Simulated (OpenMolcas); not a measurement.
**Ta²⁺ among point charges: CASSCF levels and susceptibility**

Aim: the splitting of the states of Ta²⁺ in the field of 6 point charges, its lowest levels with spin-orbit coupling and its magnetic susceptibility.

Program: OpenMolcas 26.06. Level of theory: state-averaged CASSCF, spin-orbit coupling by RASSI with atomic mean-field integrals. These are calculated values, not measurements, unless marked.

1 further run of the same task is left out (it didn't finish).

## Step 1: What is computed

```
Species                           : Ta²⁺ (tantalum, Z = 73, 71 electrons)
Basis                             : ANO-RCC-VDZP [7s6p4d2f1g], 68 functions
Scalar Hamiltonian                : DKH2, point nucleus
Inactive shells                   : 1s 2s 2p 3s 3p 3d 4s 4p 4d 4f 5s 5p
Active space                      : 3 electrons in 5 orbitals (5d)
Some configurations of this space : 5d³
Orbitals                          : optimised for each spin and parity, averaged over all roots
```

The outer shells:

5d3
```
5d [↑ ][↑ ][↑ ][  ][  ]
```

The ion sits among 6 point charges of -0.85 e arranged as a trigonal prism (D3h), 1.9 Å from the ion, with a polar angle of 43.2° against the regular 49.1°. The active orbitals were held to one l.

The work runs as a chain of OpenMolcas steps in one folder; each step below is one input file. Labels, J, g values, rates, χT and fits are worked out afterwards by a script from the matrices that RASSI stores.

## Step 2: GATEWAY and SEWARD: basis and integrals

a.inp reads:

```
&GATEWAY
Coord
1

Ta 0.0 0.0 0.0
Basis=ANO-RCC-VDZP
Group=NoSym
NoMove
AngMom=0.0 0.0 0.0
AMFI
XField
6 Angstrom 0
1.300833 0.000000 1.384859 -0.850000
-0.650416 1.126554 1.384859 -0.850000
-0.650416 -1.126554 1.384859 -0.850000
1.300833 0.000000 -1.384859 -0.850000
-0.650416 1.126554 -1.384859 -0.850000
-0.650416 -1.126554 -1.384859 -0.850000
&SEWARD
```

What it wrote:

```text
Basis set label: TA.ANO-RCC...7S6P4D2F1G.

      Electronic valence basis set:
      ------------------
      Associated Effective Charge  73.000000 au
      Associated Actual Charge     73.000000 au
      Nuclear Model: Point charge

      Shell  nPrim  nBasis  Cartesian Spherical Contaminant
         s      24       7        X
         p      21       6        X
         d      15       4                 X
         f      11       2                 X
         g       4       1                 X
                  Relativistic Douglas-Kroll-Hess integrals:
                    - DKH order of Hamiltonian: 2
                    - DKH order of Properties : 0
                  Atomic mean-field integrals
```

## Step 3: Reference wave functions, quartets, 10 roots

a.inp reads:

```
&RASSCF
FileOrb=start.orb
Symmetry=1
Spin=4
nActEl=3 0 0
Inactive=34
Ras2=5
CIRoot=10 10 1
SDav=10
CIMx=300
Iter=120 100
PrWF=0.3
OrbListing=Nothing
MaxOrb=0
SupSym
1
20 10 11 12 13 14 19 20 21 22 23 35 36 37 38 39 48 49 50 51 52
>>> COPY $Project.JobIph JOB001
```

start.orb holds the contracted functions of the basis, ordered by shell, or the orbitals of the step before.

What it wrote, shortened:

```text
[...]
      Number of active orbitals                  5
[...]
      Spin quantum number                      1.5
[...]
      Active orbitals                            5
[...]
      Number of CSFs                            10
      Number of root(s) required                10
[...]
      Convergence after  9 iterations
[...]
      Natural orbitals and occupation numbers for root  1
      sym 1:   0.992823   0.007177   1.000000   0.007177   0.992823
      Natural orbitals and occupation numbers for root  2
      sym 1:   0.946205   0.946205   0.053795   0.053795   1.000000
      Natural orbitals and occupation numbers for root  3
      sym 1:   0.946205   0.053795   0.053795   0.946205   1.000000
::    RASSCF root number  1 Total energy: -15592.10699202
::    RASSCF root number  2 Total energy: -15592.07172365
::    RASSCF root number  3 Total energy: -15592.07172360
[...]
::    RASSCF root number  7 Total energy: -15592.00443845
::    RASSCF root number  8 Total energy: -15592.00379685
::    RASSCF root number  9 Total energy: -15592.00379684
::    RASSCF root number 10 Total energy: -15591.90742789
```

## Step 4: CASSCF: doublets, 40 roots

a.inp reads:

```
&RASSCF
FileOrb=start.orb
Symmetry=1
Spin=2
nActEl=3 0 0
Inactive=34
Ras2=5
CIRoot=40 40 1
SDav=40
CIMx=300
Iter=120 100
PrWF=0.3
OrbListing=Nothing
MaxOrb=0
SupSym
1
20 10 11 12 13 14 19 20 21 22 23 35 36 37 38 39 48 49 50 51 52
>>> COPY $Project.JobIph JOB002
```

What it wrote, shortened:

```text
[...]
      Number of active orbitals                  5
[...]
      Spin quantum number                      0.5
[...]
      Active orbitals                            5
[...]
      Number of CSFs                            40
      Number of root(s) required                40
[...]
      Convergence after  8 iterations
[...]
      Natural orbitals and occupation numbers for root  1
      sym 1:   1.838128   0.036511   0.110853   0.036511   0.977996
      Natural orbitals and occupation numbers for root  2
      sym 1:   1.838128   0.036511   0.110853   0.036511   0.977996
      Natural orbitals and occupation numbers for root  3
      sym 1:   0.998059   0.003883   0.996117   0.003883   0.998057
::    RASSCF root number  1 Total energy: -15592.06890213
::    RASSCF root number  2 Total energy: -15592.06890211
::    RASSCF root number  3 Total energy: -15592.06256184
[...]
::    RASSCF root number 27 Total energy: -15591.94474664
::    RASSCF root number 28 Total energy: -15591.94472404
::    RASSCF root number 29 Total energy: -15591.94472404
::    RASSCF root number 30 Total energy: -15591.93699735
```

## Step 5: RASSI: spin-orbit coupling between the states

a.inp reads:

```
&RASSI
NrOfJobIphs=2 10 40
1 2 3 4 5 6 7 8 9 10
1 2 3 4 5 6 7 8 9 10 11 12 13 14 15 16 17 18 19 20 21 22 23 24 25 26 27
28 29 30 31 32 33 34 35 36 37 38 39 40
IphNames
JOB001
JOB002
EJob
SpinOrbit
DIPRint=1.0
SOCoupling=1000.0
Subsets=2
Property=9
'ANGMOM' 1 'ANGMOM' 2 'ANGMOM' 3 'MLTPL  1' 1 'MLTPL  1' 2 'MLTPL  1' 3
'AMFI' 1 'AMFI' 2 'AMFI' 3
SOProperty=3
'ANGMOM' 1 'ANGMOM' 2 'ANGMOM' 3
```

What it wrote:

```text
SPIN-FREE ENERGIES:
  (Shifted by EMIN (a.u.) =     -15592.1069920241)

 SF State       Relative EMIN(au)   Rel lowest level(eV)    D:o, cm**(-1)      L_eff

     1             0.0000000000        0.0000000000              0.0000         2.8
     2             0.0352683742        0.9597013535           7740.5134         2.6
     3             0.0352684249        0.9597027318           7740.5245         2.6
    11             0.0380898990        1.0364789525           8359.7665         3.0
    12             0.0380899104        1.0364792639           8359.7690         3.0
    13             0.0444301866        1.2090069682           9751.2988         4.6
    14             0.0444301866        1.2090069682           9751.2988         4.6
    15             0.0596058189        1.6219569612          13081.9651         2.9
    16             0.0644208156        1.7529796963          14138.7348         2.5
    17             0.0749141471        2.0385177922          16441.7548         5.0
    18             0.0749141471        2.0385177922          16441.7548         5.0
     5             0.0784684610        2.1352355995          17221.8365         3.0
     4             0.0784684610        2.1352355995          17221.8365         3.0
    19             0.0817071768        2.2233655473          17932.6525         4.1
    20             0.0817071768        2.2233655473          17932.6525         4.1
    21             0.0844767979        2.2987307770          18540.5141         2.0
    22             0.0844768097        2.2987310969          18540.5167         2.0
    23             0.1001491419        2.7251969837          21980.1960         3.7
    24             0.1001491568        2.7251973878          21980.1993         3.7
     6             0.1025535735        2.7906248999          22507.9077         1.7
     7             0.1025535752        2.7906249444          22507.9081         1.7
     8             0.1031951706        2.8080836459          22648.7220         3.0
     9             0.1031951837        2.8080840036          22648.7249         3.0
    25             0.1156340553        3.1465629423          25378.7417         4.2
    26             0.1156340671        3.1465632628          25378.7442         4.2
    27             0.1319617535        3.5908622446          28962.2572         4.7
    28             0.1319617535        3.5908622446          28962.2572         4.7
    29             0.1368551751        3.7240190306          30036.2391         4.1
    30             0.1368551777        3.7240191011          30036.2397         4.1
    31             0.1474826773        4.0132080958          32368.7062         2.2
    32             0.1474826832        4.0132082569          32368.7075         2.2
    33             0.1549957503        4.2176492272          34017.6352         4.5
    34             0.1549957503        4.2176492272          34017.6352         4.5
    35             0.1583000455        4.3075636798          34742.8441         3.3
    36             0.1583000563        4.3075639752          34742.8465         3.3
    37             0.1622453831        4.4149217864          35608.7456         3.3
    38             0.1622679861        4.4155368447          35613.7064         3.4
    39             0.1622679861        4.4155368447          35613.7064         3.4
    40             0.1699946757        4.6257907799          37309.5188         3.6
    10             0.1995641356        5.4304167755          43799.2651         1.4
Eigenvalues of complex Hamiltonian:
   -----------------------------------
  (Shifted by EMIN (a.u.) =     -15592.1069920241)

 SO State       Relative EMIN(au)   Rel lowest level(eV)    D:o, cm**(-1)     J-value

     1            -0.0079289820        0.0000000000              0.0000         2.5
     2            -0.0079289820        0.0000000000              0.0000         2.5
     3            -0.0032632878        0.1269600080           1024.0015         2.7
     4            -0.0032632878        0.1269600080           1024.0015         2.7
     5             0.0242483843        0.8755907448           7062.1156         2.5
     6             0.0242483843        0.8755907448           7062.1156         2.5
     7             0.0267314029        0.9431571211           7607.0752         2.6
     8             0.0267314029        0.9431571211           7607.0752         2.6
     9             0.0331651832        1.1182292032           9019.1268         3.4
    10             0.0331651832        1.1182292032           9019.1268         3.4
    11             0.0331953195        1.1190492547           9025.7409         3.0
    12             0.0331953195        1.1190492547           9025.7409         3.0
    13             0.0382890297        1.2576561698          10143.6811         2.3
    14             0.0382890297        1.2576561698          10143.6811         2.3
    15             0.0395689126        1.2924835560          10424.5829         2.4
    16             0.0395689126        1.2924835560          10424.5829         2.4
    17             0.0441431409        1.4169546501          11428.5100         2.5
    18             0.0441431409        1.4169546501          11428.5100         2.5
    19             0.0446101765        1.4296633374          11531.0125         2.5
    20             0.0446101765        1.4296633374          11531.0125         2.5
    21             0.0520384381        1.6317966326          13161.3274         2.7
    22             0.0520384381        1.6317966326          13161.3274         2.7
    23             0.0612986727        1.8837804523          15193.7140         1.5
    24             0.0612986727        1.8837804523          15193.7140         1.5
    25             0.0698815446        2.1173322949          17077.4367         2.4
    26             0.0698815446        2.1173322949          17077.4367         2.4
    27             0.0706192982        2.1374075918          17239.3548         1.8
    28             0.0706192982        2.1374075918          17239.3548         1.8
    29             0.0736053265        2.2186615616          17894.7123         2.4
    30             0.0736053265        2.2186615616          17894.7123         2.4
    31             0.0773312983        2.3200504191          18712.4686         3.1
    32             0.0773312983        2.3200504191          18712.4686         3.1
    33             0.0778241887        2.3334626514          18820.6455         2.6
    34             0.0778241887        2.3334626514          18820.6455         2.6
    35             0.0797762347        2.3865805281          19249.0701         1.9
    36             0.0797762347        2.3865805281          19249.0701         1.9
    37             0.0818100639        2.4419238415          19695.4440         2.0
    38             0.0818100639        2.4419238415          19695.4440         2.0
    39             0.0843075166        2.5098829911          20243.5715         3.0
    40             0.0843075166        2.5098829911          20243.5715         3.0
    41             0.0902801178        2.6724057488          21554.4060         3.0
Weights of the five most important spin-orbit-free states for each spin-orbit state.

 SO State  Total energy (au)           Spin-free states, spin, and weights
 -------------------------------------------------------------------------------------------------------
    1        -0.007929       1 1.5  0.8410    2 1.5  0.0513    3 1.5  0.0513   15 0.5  0.0408   21 0.5  0.0049
    2        -0.007929       1 1.5  0.8410    2 1.5  0.0513    3 1.5  0.0513   15 0.5  0.0408   21 0.5  0.0049
    3        -0.003263       1 1.5  0.9368    2 1.5  0.0238    3 1.5  0.0238   22 0.5  0.0034   21 0.5  0.0034
    4        -0.003263       1 1.5  0.9368    2 1.5  0.0238    3 1.5  0.0238   22 0.5  0.0034   21 0.5  0.0034
    5         0.024248      11 0.5  0.3554   12 0.5  0.3554    2 1.5  0.1342    3 1.5  0.1342   20 0.5  0.0079
    6         0.024248      11 0.5  0.3554   12 0.5  0.3554    2 1.5  0.1342    3 1.5  0.1342   20 0.5  0.0079
    7         0.026731       2 1.5  0.4282    3 1.5  0.4282   16 0.5  0.0747   21 0.5  0.0211   22 0.5  0.0211
    8         0.026731       2 1.5  0.4282    3 1.5  0.4282   16 0.5  0.0747   21 0.5  0.0211   22 0.5  0.0211
    9         0.033165       2 1.5  0.4161    3 1.5  0.4155    1 1.5  0.1088   21 0.5  0.0178   22 0.5  0.0178
   10         0.033165       2 1.5  0.4161    3 1.5  0.4155    1 1.5  0.1088   21 0.5  0.0178   22 0.5  0.0178
   11         0.033195       3 1.5  0.3897    2 1.5  0.3891   12 0.5  0.0640   11 0.5  0.0640    1 1.5  0.0451
   12         0.033195       3 1.5  0.3897    2 1.5  0.3891   12 0.5  0.0640   11 0.5  0.0640    1 1.5  0.0451
```

These steps: 15 s of run time, 1 thread, shared host.

Spin-free states, with their symmetry labels:

```tsv
state	degeneracy	E (cm-1)	free-ion L (%)
4A2	1	0	F (86)
4E	2	7741	F (73)
2E	2	8360	D (38)
2E	2	9751	H (54)
2A1	1	13082	D (63)
2A2	1	14139	P (57)
2E	2	16442	H (100)
quartet	2	17222	F (100)
doublet	2	17933	G (60)
2E	2	18541	D (53)
2E	2	21980	G (59)
4E	2	22508	P (73)
4E	2	22649	F (100)
2E	2	25379	H (48)
doublet	2	28962	H (65)
2E	2	30036	H (45)
2E	2	32369	D (46)
2E	2	34018	G (54)
2E	2	34743	D (45)
2A1	1	35609	G (56)
doublet	2	35614	F (80)
2A2	1	37310	H (48)
4A2	1	43799	P (86)
2E	2	44934	D (60)
```

With spin-orbit coupling:

```tsv
E (cm-1)	Degeneracy	Label	2S+1	g
0.0	2	E1/2	4	1.94 2.26 2.26
1024	2	E3/2	4	0.00 0.00 5.88
7062	2	E1/2	2	0.00 0.00 6.51
7607	2	E1/2	4	2.19 2.73 2.73
9019	2	E1/2	4	1.79 4.39 4.39
9026	2	E3/2	4	0.00 0.00 3.78
10144	2	E3/2	2	0.00 0.00 9.82
10425	2	E1/2	2	0.00 0.00 6.23
11429	2	E3/2	2	0.00 0.00 2.26
11531	2	E1/2	4	0.00 0.00 7.43
13161	2	E1/2	2	0.87 0.87 1.87
15194	2	E3/2	4	0.00 0.00 0.28
17077	2	E1/2	2	0.98 0.98 1.80
17239	2	E1/2	4	0.00 0.00 4.14
17895	2	E3/2	2	0.00 0.00 8.30
18712	2	E1/2	2	0.00 0.00 7.94
18821	2	E1/2	2	0.23 1.09 1.09
19249	2	E1/2	2	0.00 0.00 12.00
19695	2	E1/2	4	0.00 0.00 8.07
20244	2	E1/2	2	0.00 0.00 4.26
21554	2	E3/2	2	0.00 0.00 3.80
21876	2	E3/2	4	0.00 0.00 11.86
21911	2	E1/2	4	0.01 0.01 1.24
22778	2	E3/2	4	0.00 0.00 2.88
```

The table of states holds 24 of 29 computed; the rest, higher up, is left out. Labels of spin-orbit levels are those of the rotation subgroup (D3 for D3h). Principal g values are given for doublets only; a zero marks a field direction without first-order Zeeman splitting.

Powder χT (cm³ K/mol): 0.44 at 2 K, 0.44 at 5 K, 0.44 at 10 K, 0.45 at 20 K, 0.46 at 50 K, 0.49 at 100 K, 0.51 at 150 K, 0.54 at 200 K, 0.57 at 250 K, 0.59 at 300 K.

## Step 6: What came out

| quantity | value |
| --- | --- |
| method | CASSCF |
| spin-free ground state | 4A2, 1-fold in its orbital part |
| first state of the same spin within the active space | 4E at 7740 cm⁻¹ |
| lowest level | 2-fold E1/2, g = 1.94, 2.26, 2.26 |
| next level | 1024.0 cm⁻¹ |
| χT at 300 K | 0.59 cm³ K/mol |
| effective moment at 300 K | 2.18 μB |

The spin-free ground state (4A2) comes to 86 % from free-ion F terms and keeps the highest spin of the shell. χT at 300 K is 0.59, against 1.88 cm³ K/mol for the spin alone, so spin-orbit coupling lowers it. The field of point charges can differ much from that of real complexes. This is an electrostatic model: the charges have no orbitals.

Cost: the OpenMolcas run behind this took 15 s of wall time on one thread (processor not recorded).
